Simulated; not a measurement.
# Rb2O3: from the listed structure to its properties, part 4 of 4

The task, for Rb2O3: relax cell and atoms and see whether it has a gap, which orbitals make up the states near it and how charge is shared.

DFT PBEsol, scalar-relativistic, plane waves, PAW. Earlier steps stand in the parts before.

## Step 5: Static run: bands, density of states and charges

input.yaml reads:

```yaml
crystal:
  lattice:
    - [-4.5640452031, 4.5640452031, 4.5640452031]
    - [4.5640452031, -4.5640452031, 4.5640452031]
    - [4.5640452031, 4.5640452031, -4.5640452031]
  atoms:
    - { symbol: Rb, position: [0.8955740394, 0.8955740394, 0.8955740394] }
    - { symbol: Rb, position: [0.1044259606, 0.5, 0.0] }
    - { symbol: Rb, position: [0.5, 0.0, 0.6044259606] }
    - { symbol: Rb, position: [0.0, 0.1044259606, 0.5] }
    - { symbol: Rb, position: [0.6044259606, 0.5, 0.0] }
    - { symbol: Rb, position: [0.3955740394, 0.3955740394, 0.3955740394] }
    - { symbol: Rb, position: [0.0, 0.6044259606, 0.5] }
    - { symbol: Rb, position: [0.5, 0.0, 0.1044259606] }
    - { symbol: O, position: [0.25, 0.2006597418, 0.9506597418] }
    - { symbol: O, position: [0.7993402582, 0.25, 0.0493402582] }
    - { symbol: O, position: [0.75, 0.2993402582, 0.5493402582] }
    - { symbol: O, position: [0.7006597418, 0.75, 0.4506597418] }
    - { symbol: O, position: [0.9506597418, 0.25, 0.2006597418] }
    - { symbol: O, position: [0.0493402582, 0.7993402582, 0.25] }
    - { symbol: O, position: [0.5493402582, 0.75, 0.2993402582] }
    - { symbol: O, position: [0.4506597418, 0.7006597418, 0.75] }
    - { symbol: O, position: [0.75, 0.4506597418, 0.7006597418] }
    - { symbol: O, position: [0.2006597418, 0.9506597418, 0.25] }
    - { symbol: O, position: [0.25, 0.0493402582, 0.7993402582] }
    - { symbol: O, position: [0.2993402582, 0.5493402582, 0.75] }
basis:
  ecutwfc: 420
kpoints:
  mp_grid: { grid: [6, 6, 6] }
  band_path:
    path:
      - [[0.0, 0.0, 0.0], [0.5, -0.5, 0.5], [0.0, 0.0, 0.5], [0.0, 0.0, 0.0], [0.25, 0.25, 0.25], [0.5, -0.5, 0.5]]
      - [[0.25, 0.25, 0.25], [0.0, 0.0, 0.5]]
    npoints: 10
hamiltonian:
  xc: pbesol
scf:
  occupations: { method: gaussian, width: 0.1 }
  n_extra_bands: 50
output:
  forces: true
  stress: true
  eigenvalues: true
  populations: true
  dos: { projected: true, de: 0.02, nscf_kmesh: { grid: [9, 9, 9] } }
  bader: false
  write_density: true
  write_potential: true
  elf: true
  volumetric_format: npy
```

Launch:

```
$ dft run input.yaml --threads 8 --pin off --max-ram 22528MiB --backend cpu --events-out ev --progress --plain --runs-dir out
```

The log of the run:

```text
Warning: RAYON_NUM_THREADS=8 ignored (pool sized by the plan → 8); use --threads N
scf.n_extra_bands = 50 over 72 filled bands (N_el = 144.0): the run solves 122 bands
Engine: dft, x86_64-unknown-linux-gnu
Pseudopotentials: kind: paw
Pseudopotential: Rb, paw, valence charge 9, recommended cutoff 420 eV (normal), Rb.paw
Pseudopotential: O, paw, valence charge 6, recommended cutoff 420 eV (normal), O.paw
Functional definition: PBEsol
  exchange = pbesol_x
  correlation = pbesol_c
Crystal: 20 atoms, lattice volume = 380.286 Å³
Basis set: ecut = 420 eV, 7419 PW (Γ), exchange–correlation on 108×108×108 points (8 copies of the dense FFT grid, shifted against one another)
Bands: 122, of which v1, the nominal top of the filled ones, is band 72 counted from 1 (71 counted from 0)
Symmetry: 24 space group operations
Space group: I-43d (ITA 220), of the structure as read, at distance tolerance 7.2e-5 Å
k-points: 16 of 216 (time reversal used)
Non-local potential: Rb, projectors of the file, l = 0: 3, l = 1: 2, l = 2: 2
Non-local potential: O, projectors of the file, l = 0: 2, l = 1: 2, l = 2: 1
PAW form: soft (Blöchl's): semilocal exchange-correlation on the pseudo side does not see the compensation charge
PAW frozen core: Rb, regenerated for the run's functional, and the local potential with it (the file was generated under x = pbe(κ = 0.804, μ = 0.2195149727645171), c = pbe(β = 0.06672455060314922))
PAW frozen core: O, regenerated for the run's functional, and the local potential with it (the file was generated under x = pbe(κ = 0.804, μ = 0.2195149727645171), c = pbe(β = 0.06672455060314922))
PAW one-centre angular grid: Rb, 110 points (default); XC on 64 Gauss nodes
PAW one-centre angular grid: O, 110 points (default); XC on 64 Gauss nodes
Initial density: superposition of atomic densities (neutral atoms: chi_scale 0, normalization atom), corrected by the library's trained network
Initial wavefunctions: pseudopotential atomic-orbital guess
Functional: x = pbesol(κ = 0.804, μ = 0.12345679012345678), c = pbesol(β = 0.046)
SCF iter   1: F=—  HF=-32454.396438 eV  |F-HF|=—  |Δ(HF+E_count)|=         —  Δρ=1.36e-2  dr2=6.63e-1  ethr=1.77e-3  ⟨swp⟩=5.0  Hψ=8198  notcnv=0  defer=665
preconditioner: auto → LDOS  [metal: Δε(μ)=0.003 eV  Ē_g=15.989 eV  σ=0.100 eV  W_gap=0.01  n_scr=78 (ndim 8)  ℏωp=21.5 eV  f_vac=0.053  D(μ)=55.86/eV (n_scr^D=934)  β→1.0]
SCF iter   2: F=—  HF=-32454.270687 eV  |F-HF|=—  |Δ(HF+E_count)|=   1.26e-1  Δρ=6.50e-3  dr2=2.31e-1  ethr=4.60e-4  ⟨swp⟩=2.0  Hψ=2357  notcnv=0  defer=667
SCF iter   3: F=—  HF=-32454.236415 eV  |F-HF|=—  |Δ(HF+E_count)|=   3.43e-2  Δρ=3.63e-3  dr2=5.49e-2  ethr=1.61e-4  ⟨swp⟩=2.9  Hψ=2208  notcnv=0  defer=667
SCF iter   4: F=—  HF=-32454.228976 eV  |F-HF|=—  |Δ(HF+E_count)|=   7.44e-3  Δρ=6.89e-4  dr2=1.91e-3  ethr=3.82e-5  ⟨swp⟩=2.3  Hψ=2272  notcnv=0  defer=667
SCF iter   5: F=—  HF=-32454.229208 eV  |F-HF|=—  |Δ(HF+E_count)|=   2.33e-4  Δρ=1.86e-4  dr2=1.50e-4  ethr=1.33e-6  ⟨swp⟩=2.0  Hψ=2445  notcnv=0  defer=667
SCF iter   6: F=—  HF=-32454.229275 eV  |F-HF|=—  |Δ(HF+E_count)|=   6.70e-5  Δρ=4.16e-5  dr2=7.67e-6  ethr=1.04e-7  ⟨swp⟩=2.2  Hψ=2231  notcnv=0  defer=667
SCF iter   7: F=—  HF=-32454.229080 eV  |F-HF|=—  |Δ(HF+E_count)|=   1.95e-4  Δρ=1.13e-5  dr2=6.41e-7  ethr=5.33e-9  ⟨swp⟩=2.0  Hψ=2814  notcnv=0  defer=667
SCF iter   8: F=-32454.229081 eV  HF=-32454.229081 eV  |F-HF|=2.53e-8  |Δ(HF+E_count)|=   7.50e-7  Δρ=3.96e-6  dr2=4.43e-8  ethr=6.94e-11  ⟨swp⟩=17.7  Hψ=17812  notcnv=0
SCF 1 converged in 8 iterations: F = -32454.229081 eV  dr2 = 4.43e-8
NSCF: frozen V_eff on 62 k-points
NSCF: frozen V_eff on 35 k-points
SCF converged after 8 iterations
Free energy (F): -32454.229081 eV
Harris-Foulkes:  -32454.229081 eV  (|F-HF|=2.53e-8)
Internal energy: -32453.943216 eV  (E = F + TS)
E sigma→0 (E₀):  -32454.086148 eV
Entropy (-TS):   -0.285865 eV (-14.293 meV/atom)
Fermi energy:    5.347994 eV
--- Per-component energies (eV) ---
  E_band       = -746.948932
  E_kinetic    = 3623.167101
  E_local      = -8849.258561  (includes V_loc(G=0)·N_el)
  E_nonlocal   = 1981.224772
  E_hartree    = 2712.689359
  E_xc         = -1904.316215
  E_vxc        = -2206.251978  (∫ρ·V_xc dr)
  E_paw        = -22372.246024  (= ΣΔE_a)
  E_vpaw       = -721.239675  (= ΣTr[D̂ρ^β])
  E_aug_tail   = 0.027718  (compensation charges beyond the density's cutoff)
  E_ewald      = -7646.644186
  E_core_change = 1.412821  (= ΣΔE_core)
  E_smearing   = -0.285865  (= −TS)
  E_closure    = 0.000000  (closes the sum)
  Σ components = -32454.229081   (vs F -32454.229081, Δ=0.00e0)
--- Forces (eV/Å), atoms counted from 1 ---
  atom   1  Rb    -0.00017773    -0.00017773    -0.00017773
  atom   2  Rb    -0.00017773     0.00017773     0.00017773
  atom   3  Rb     0.00017773     0.00017773    -0.00017773
  atom   4  Rb     0.00017773    -0.00017773     0.00017773
  atom   5  Rb    -0.00017773     0.00017773     0.00017773
  atom   6  Rb    -0.00017773    -0.00017773    -0.00017773
  atom   7  Rb     0.00017773    -0.00017773     0.00017773
  atom   8  Rb     0.00017773     0.00017773    -0.00017773
  atom   9  O     -0.00462955     0.00000000    -0.00000000
  atom  10  O      0.00000000     0.00462955     0.00000000
  atom  11  O      0.00462955    -0.00000000    -0.00000000
  atom  12  O     -0.00000000    -0.00462955     0.00000000
  atom  13  O     -0.00000000    -0.00462955     0.00000000
  atom  14  O      0.00000000    -0.00000000     0.00462955
  atom  15  O     -0.00000000     0.00462955    -0.00000000
  atom  16  O     -0.00000000     0.00000000    -0.00462955
  atom  17  O     -0.00462955     0.00000000    -0.00000000
  atom  18  O      0.00000000    -0.00000000    -0.00462955
  atom  19  O      0.00462955     0.00000000     0.00000000
  atom  20  O     -0.00000000    -0.00000000     0.00462955
  max |Σ_I F_I| component: 1.32e-17 eV/Å
--- Stress (GPa, compression-positive) ---
       -0.029870       0.000000       0.000000
        0.000000      -0.029870       0.000000
       -0.000000       0.000000      -0.029870
  P = ⅓ Tr σ = -0.0299 GPa (-0.299 kbar)
--- Band table (eV; the first three rows and the last of 16) ---
  k-point 0: bands = ["-20.6836", "-20.5484", "-20.5422", "-20.5422", "-20.5422", "-20.5276", "-20.5276", "-20.5276", "-16.8020", "-16.8020", "-16.8020", "-16.7913", "-16.7913", "-16.7351", "-8.9836", "-8.6797", "-8.6797", "-8.6306", "-8.6306", "-8.6306", "-5.1826", "-5.1826", "-5.1826", "-4.9906", "-4.9906", "-4.9906", "-4.9400", "-4.9400", "-4.8267", "-4.8267", "-4.7746", "-4.7746", "-4.7746", "-4.5899", "-4.5899", "-4.5899", "-4.4952", "-4.4873", "-4.4873", "-4.4873", "-4.4665", "-4.4665", "-4.4665", "-4.4523", "-0.8116", "-0.5468", "-0.5468", "-0.3880", "-0.3880", "-0.3880", "0.7019", "0.7019", "0.7019", "0.7072", "0.7072", "0.7072", "0.7991", "0.7991", "0.7991", "0.8595", "0.8595", "0.8595", "4.8857", "4.8857", "4.8857", "5.2962", "5.2962", "5.2962", "5.3020", "5.3020", "5.3020", "5.3524", "5.3524", "5.3524", "8.7919", "10.1215", "10.1215", "10.1215", "10.3745", "10.3745", "10.5836", "10.6811", "10.6811", "10.6811", "11.0630", "11.0630", "11.9731", "11.9731", "12.0384", "12.0384", "12.0384", "12.1185", "13.2222", "13.2222", "13.2222", "13.2413", "13.2413", "13.2413", "13.3254", "13.3254", "13.6318", "13.8508", "13.8508", "13.8508", "14.0635", "14.0635", "14.0635", "14.1674", "14.1674", "14.1674", "14.5857", "14.5857", "15.3588", "15.3588", "15.3588", "15.9283", "15.9283", "15.9283", "16.4480", "16.4480", "16.6700", "16.7450"]
  k-point 1: bands = ["-20.6745", "-20.5552", "-20.5504", "-20.5473", "-20.5411", "-20.5275", "-20.5233", "-20.5231", "-16.8017", "-16.8012", "-16.7997", "-16.7899", "-16.7896", "-16.7409", "-8.9571", "-8.6863", "-8.6792", "-8.6423", "-8.6380", "-8.6365", "-5.1857", "-5.1625", "-5.1610", "-5.0867", "-5.0065", "-4.9882", "-4.9474", "-4.9342", "-4.8010", "-4.7923", "-4.7902", "-4.7811", "-4.7263", "-4.6055", "-4.5860", "-4.5777", "-4.5763", "-4.4877", "-4.4741", "-4.4738", "-4.4654", "-4.4606", "-4.4498", "-4.4197", "-0.7902", "-0.5552", "-0.5470", "-0.4057", "-0.3965", "-0.3871", "0.6027", "0.6040", "0.7072", "0.7114", "0.7841", "0.7858", "0.7995", "0.8090", "0.8184", "0.8285", "0.8636", "0.8728", "4.8957", "4.9078", "4.9269", "5.2431", "5.2441", "5.2792", "5.2880", "5.3223", "5.3279", "5.3476", "5.3483", "5.3582", "8.8898", "10.0005", "10.1156", "10.1741", "10.3418", "10.4685", "10.5108", "10.7685", "10.7857", "10.9237", "10.9782", "10.9814", "11.9042", "12.0012", "12.0669", "12.0778", "12.0848", "12.3472", "12.7713", "12.9291", "13.0125", "13.1730", "13.2220", "13.3696", "13.4003", "13.5995", "13.7618", "13.7764", "13.8210", "13.9366", "14.0602", "14.1289", "14.1306", "14.1616", "14.2423", "14.2915", "14.5193", "14.5559", "15.1988", "15.2843", "15.3114", "15.7003", "15.8698", "16.0841", "16.2845", "16.2879", "16.5359", "16.6142"]
  k-point 2: bands = ["-20.6497", "-20.5810", "-20.5563", "-20.5543", "-20.5378", "-20.5295", "-20.5176", "-20.5175", "-16.8002", "-16.7993", "-16.7921", "-16.7875", "-16.7859", "-16.7560", "-8.8861", "-8.7176", "-8.6765", "-8.6665", "-8.6516", "-8.6505", "-5.2082", "-5.1856", "-5.1228", "-5.1087", "-4.9943", "-4.9885", "-4.9645", "-4.9279", "-4.8555", "-4.8006", "-4.7891", "-4.7071", "-4.7066", "-4.6390", "-4.6048", "-4.5956", "-4.5473", "-4.4988", "-4.4880", "-4.4638", "-4.4457", "-4.4413", "-4.4180", "-4.4074", "-0.7195", "-0.5705", "-0.5389", "-0.4595", "-0.4210", "-0.4023", "0.5590", "0.5673", "0.7034", "0.7064", "0.7184", "0.7496", "0.7857", "0.8129", "0.8676", "0.8760", "0.9028", "0.9124", "4.9304", "4.9586", "5.0265", "5.1918", "5.2070", "5.2141", "5.2569", "5.2854", "5.3100", "5.3496", "5.3524", "5.3662", "9.1597", "9.8351", "10.1384", "10.1631", "10.3238", "10.5355", "10.6436", "10.7761", "10.7825", "10.9627", "11.0114", "11.2039", "11.8567", "12.0100", "12.1690", "12.2116", "12.2615", "12.2924", "12.6346", "12.7494", "12.8695", "13.1696", "13.1895", "13.2513", "13.4220", "13.6911", "13.7111", "13.7492", "13.8062", "13.8599", "13.9996", "14.0859", "14.1849", "14.3306", "14.3351", "14.4456", "14.5566", "14.5816", "14.8951", "15.0769", "15.4297", "15.4304", "15.5512", "15.8028", "16.0911", "16.2220", "16.3009", "16.3941"]
  k-point 15: bands = ["-20.5737", "-20.5737", "-20.5737", "-20.5737", "-20.5737", "-20.5737", "-20.5013", "-20.5013", "-16.7867", "-16.7867", "-16.7867", "-16.7867", "-16.7867", "-16.7867", "-8.7077", "-8.7077", "-8.7077", "-8.7077", "-8.7077", "-8.7077", "-5.0680", "-5.0680", "-5.0680", "-5.0680", "-5.0680", "-5.0680", "-4.7691", "-4.7691", "-4.7118", "-4.7118", "-4.7118", "-4.7118", "-4.7118", "-4.7118", "-4.6372", "-4.6372", "-4.6372", "-4.6372", "-4.5512", "-4.5512", "-4.5512", "-4.5512", "-4.5512", "-4.5512", "-0.5008", "-0.5008", "-0.5008", "-0.5008", "-0.5008", "-0.5008", "0.7389", "0.7389", "0.7389", "0.7389", "0.7389", "0.7389", "0.7523", "0.7523", "0.7523", "0.7523", "0.9040", "0.9040", "5.0034", "5.0034", "5.2373", "5.2373", "5.2373", "5.2373", "5.2373", "5.2373", "5.2832", "5.2832", "5.2832", "5.2832", "9.8979", "9.8979", "9.8979", "9.8979", "9.8979", "9.8979", "11.0467", "11.0467", "11.0467", "11.0467", "11.0467", "11.0467", "12.1740", "12.1740", "12.1740", "12.1740", "12.1740", "12.1740", "12.9666", "12.9666", "12.9666", "12.9666", "12.9666", "12.9666", "13.2694", "13.2694", "13.8709", "13.8709", "13.8709", "13.8709", "13.8709", "13.8709", "14.0027", "14.0027", "14.0027", "14.0027", "15.1744", "15.1744", "15.1744", "15.1744", "15.1744", "15.1744", "15.8529", "15.8529", "15.8529", "15.8529", "15.8529", "15.8529"]
--- Löwdin populations: 20 sites ---
  site symbol       q [e]
     0     Rb      8.1550
     1     Rb      8.1550
     2     Rb      8.1550
     3     Rb      8.1550
     4     Rb      8.1550
     5     Rb      8.1550
     6     Rb      8.1550
     7     Rb      8.1550
     8      O      6.4780
     9      O      6.4780
    10      O      6.4780
    11      O      6.4780
    12      O      6.4780
    13      O      6.4780
    14      O      6.4780
    15      O      6.4780
    16      O      6.4780
    17      O      6.4780
    18      O      6.4780
    19      O      6.4780
  spilling = 0.007112 (of n_electrons = 144.000000)
```

Run time: 92 s. Hardware: 8 threads of Intel Xeon at 2.50GHz (Skylake/Cascade Lake), shared host; peak memory 3.2 GiB.

By site:

```tsv
atom	Löwdin electrons
Rb1	8.16
Rb2	8.16
Rb3	8.16
Rb4	8.16
Rb5	8.16
Rb6	8.16
Rb7	8.16
Rb8	8.16
O9	6.48
O10	6.48
O11	6.48
O12	6.48
O13	6.48
O14	6.48
O15	6.48
O16	6.48
O17	6.48
O18	6.48
O19	6.48
O20	6.48
```

The Löwdin counts miss 1.02 of the 144 electrons, which the atomic orbitals do not span, so they are no charges.

From bands.tsv, the levels nearest the Fermi level at the path's corners, in eV from the Fermi level:

| point | band 69 | band 70 | band 71 | band 72 | band 73 | band 74 | band 75 | band 76 |
| --- | --- | --- | --- | --- | --- | --- | --- | --- |
| Γ | -0.05 | -0.05 | -0.05 | 0.00 | 0.00 | 0.00 | 3.44 | 4.77 |
| H | -0.11 | -0.11 | -0.07 | -0.07 | -0.07 | -0.07 | 4.55 | 4.55 |
| N | -0.11 | -0.11 | -0.03 | -0.03 | 0.01 | 0.01 | 4.18 | 4.18 |
| Γ | -0.05 | -0.05 | -0.05 | 0.00 | 0.00 | 0.00 | 3.44 | 4.77 |
| P | -0.12 | -0.12 | -0.02 | -0.02 | -0.02 | -0.02 | 4.56 | 4.56 |
| H | -0.11 | -0.11 | -0.07 | -0.07 | -0.07 | -0.07 | 4.55 | 4.55 |
| P | -0.12 | -0.12 | -0.02 | -0.02 | -0.02 | -0.02 | 4.56 | 4.56 |
| N | -0.11 | -0.11 | -0.03 | -0.03 | 0.01 | 0.01 | 4.18 | 4.18 |

Counts of states by energy window (eV from the Fermi level), total and by projection:

```
from  to  total  Rb 5s   O 2p
  -8  -7   0.00   0.00   0.00
  -7  -6   1.16   0.10   0.92
  -6  -5  10.84   0.29   8.74
  -5  -4  24.00   0.19  22.60
  -4  -3   0.00   0.00   0.00
  -3  -2   0.00   0.00   0.00
  -2  -1   0.00   0.00   0.00
  -1   0  20.82   0.15  19.87
   0   1   3.18   0.03   3.06
   1   2   0.00   0.00   0.00
   2   3   0.00   0.00   0.00
   3   4   0.93   0.52   0.10
   4   5   8.78   3.28   2.28
   5   6  14.29   2.52   4.33
```

Below -8 eV lie 87 or so more states.

The maps below are laid out on this run's own conventional cell (a, b, c = 9.128, 9.128, 9.128 Å).

Density in a lattice plane of the grid's cell (edges 9.13 and 9.13 Å, at 0.049 of the third edge), which holds Rb and O.

Ten even steps from '0' (0.01 e/Å³) to '9' (7.25 e/Å³):
```
000000000000000000000001
000000000000000000000000
000000000000000000000000
000000000000121012100000
000000000000253135200000
000000000000121012100000
000000000000000000000011
200000000000000000000122
210002420000010000000221
200016961000222100000122
000002420001212200000001
000000000000222100000000
000000000000011000000000
100000000000000000121012
200000000000000000253135
100000000000000000121012
000000000000000000000000
000000000000000000000000
000000000000010000000000
000000000000000000000000
```
Columns run along the first of these edges and rows up along the second, over one cell in 24 and 20 even steps from the bottom left corner. Atoms in the plane (fractional): Rb at (0.55, 0.45), Rb at (0.95, 0.55), O at (0.25, 0.50).

ELF in the same plane.

Values, 12 rows by 12 columns:
```
0.70 0.06 0.14 0.20 0.06 0.01 0.04 0.04 0.02 0.05 0.25 0.79
0.15 0.01 0.02 0.13 0.21 0.03 0.72 0.51 0.52 0.73 0.03 0.23
0.02 0.01 0.01 0.18 0.20 0.06 0.84 0.71 0.71 0.84 0.10 0.01
0.72 0.08 0.04 0.06 0.02 0.04 0.69 0.49 0.52 0.68 0.08 0.77
0.79 0.31 0.55 0.84 0.61 0.02 0.21 0.25 0.03 0.03 0.73 0.56
0.86 0.16 0.82 0.36 0.82 0.16 0.86 0.79 0.73 0.01 0.73 0.79
0.21 0.02 0.60 0.84 0.55 0.31 0.79 0.56 0.73 0.03 0.03 0.25
0.69 0.04 0.02 0.06 0.04 0.08 0.72 0.77 0.08 0.68 0.52 0.49
0.84 0.06 0.20 0.18 0.01 0.01 0.02 0.01 0.10 0.84 0.70 0.71
0.72 0.03 0.21 0.13 0.02 0.01 0.15 0.23 0.03 0.73 0.53 0.51
0.04 0.01 0.06 0.20 0.14 0.06 0.70 0.79 0.24 0.05 0.02 0.04
0.62 0.04 0.35 0.51 0.35 0.04 0.62 0.75 0.27 0.01 0.27 0.75
```
Columns run along the first of these edges and rows up along the second, over one cell in 12 and 12 even steps from the bottom left corner. Atoms in the plane (fractional): Rb at (0.55, 0.45), Rb at (0.95, 0.55), O at (0.25, 0.50).

Both are smooth fields of the valence electrons: close to the nuclei they are not physical.

The highest ELF values outside the cores: 0.89 beside O, off the lines to its neighbours, 0.7 Å from O; 0.72 on the O–O line, 0.6 Å from O.

## Step 6: What came out

This closing draws on all 4 parts. Changes of volume or cell count from the first structure of part 1.

| quantity | value |
| --- | --- |
| relaxed cell (conventional) | a = 9.128 Å, b = 9.128 Å, c = 9.128 Å, α = 90.00°, β = 90.00°, γ = 90.00° |
| space group (0.01 Å) | I-43d (No. 220) |
| volume | 19.01 Å³/atom |
| formation energy (elements from runs with the same settings, not shown) | -0.94 eV/atom |
| gap | none (metal) |
| states at the Fermi level | 112.06 per eV per cell |

In words: The relaxed volume is 5.1 % smaller than at the start. That is more than thermal expansion of the reported cell explains. Measured lattice constant a of Rb2O3: 9.32265 Å (powder; “Exotic magnetism in the alkali sesquoxides Rb4O6 and Cs4O6”, 2009, arxiv:0904.4338). This calculation gives 9.128 Å (-2.1 %). That is the cell relaxed with PBEsol, without thermal expansion or zero-point motion. It comes out metallic. Of the projected weight within 0.25 eV of the Fermi level, the largest part is O 2p (99 %). With holes in the anion's p shell and no spin polarisation, a magnetic state may well lie lower, so these values are doubtful.
